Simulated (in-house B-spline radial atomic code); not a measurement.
# Hg⁵⁺: ionisation energy by several methods

Wanted: one ionisation energy, Hg⁵⁺ to configuration [Xe] 4f14 5d6, up the ladder of functionals.

Method: scalar-relativistic (X2C), several functionals, spin-polarised, exact exchange averaged over the configuration; spherical all-electron atom at the radial basis limit. Code: in-house B-spline radial atomic code version 1.

## (1) What is computed

| Quantity | Value |
| --- | --- |
| element | mercury (Z = 80) |
| charge | +5 |
| electrons | 75 |
| configuration | [Xe] 4f14 5d7 |
| nucleus | Fermi, rms radius 5.465 fm |

Outer shells as boxes (Hund's rule):

[Xe] 4f14 5d7
```
[Xe] core
4f [↑↓][↑↓][↑↓][↑↓][↑↓][↑↓][↑↓]
5d [↑↓][↑↓][↑ ][↑ ][↑ ]
```

Where spins are not typed, each open shell is filled with up spins first.

## (2) LC-ωPBE, a range-separated hybrid

Input settings:

```ini
Z = 80
electrons = 75.0
configuration = [Xe] 4f14 5d7
hamiltonian = x2c
method = lc_wpbe
spin_polarised = True
nucleus = fermi
rms_radius = 5.4648
mass_number = 202
atomic_mass = 201.970643604
speed_of_light = 137.035999084
exact_exchange = averaged over the configuration
```

The run is started by

```
> python run_scf.py task.json out
```

One command runs all members of the session, one after another, from task.json.

## (3) PBE0, a global hybrid

Changes to the settings of step 2:

```diff
@@ -4,3 +4,3 @@
 hamiltonian = x2c
-method = lc_wpbe
+method = pbe0
 spin_polarised = True
```

## (4) B97-1, a global hybrid

Changes to the settings of step 3:

```diff
@@ -4,3 +4,3 @@
 hamiltonian = x2c
-method = pbe0
+method = b97_1
 spin_polarised = True
```

## (5) ωB97X, a range-separated hybrid

Changes to the settings of step 4:

```diff
@@ -4,3 +4,3 @@
 hamiltonian = x2c
-method = b97_1
+method = wb97x
 spin_polarised = True
```

## (6) r2SCAN0, a global hybrid

Changes to the settings of step 5:

```diff
@@ -4,3 +4,3 @@
 hamiltonian = x2c
-method = wb97x
+method = r2scan0
 spin_polarised = True
```

**Question.** The tabulated ionisation energy is 76.6 ± 0.5 eV (measured; NIST Atomic Spectra Database). What does each method give, and which comes nearest?

**Answer**, as computed:

| method | rung | total energy (hartree) | ΔSCF (eV) | −ε highest (eV) | ΔSCF less tabulated (eV) |
| --- | --- | --- | --- | --- | --- |
| PBE0 | global hybrid | -19619.2925 | 79.132 | 73.516 (5d down) | +2.532 |
| B97-1 | global hybrid | -19619.3885 | 79.268 | 73.244 (5d down) | +2.668 |
| r2SCAN0 | global hybrid | -19619.3034 | 78.985 | 73.465 (5d down) | +2.385 |
| LC-ωPBE | range-separated hybrid | -19619.2949 | 79.086 | 76.404 (5d down) | +2.486 |
| ωB97X | range-separated hybrid | -19620.6083 | 78.963 | 75.997 (5d down) | +2.363 |

**Reading.** Against the tabulated ionisation energy, 76.6 ± 0.5 eV (measured; NIST Atomic Spectra Database), the best here is ωB97X (+2.363 eV) and the worst B97-1 (+2.668 eV, or 3.5 %). All methods miss on the same side by much the same amount, which points to something that they share. Relativistic terms that these runs lack can be as large as the gaps between close methods, so the nearest may be so by luck. Spin-orbit coupling is left out. Open shells are averaged (over orientations, and over spins where the run is restricted), while tables refer to the lowest levels.

**Sources of the measured values.**

From NIST Atomic Spectra Database: ionisation energy of Hg⁵⁺ 76.6 ± 0.5 eV.

Timing: 5 timed runs behind this took 0.41 to 1.9 s of wall time each (median 0.55 s), on one thread (processor not recorded).
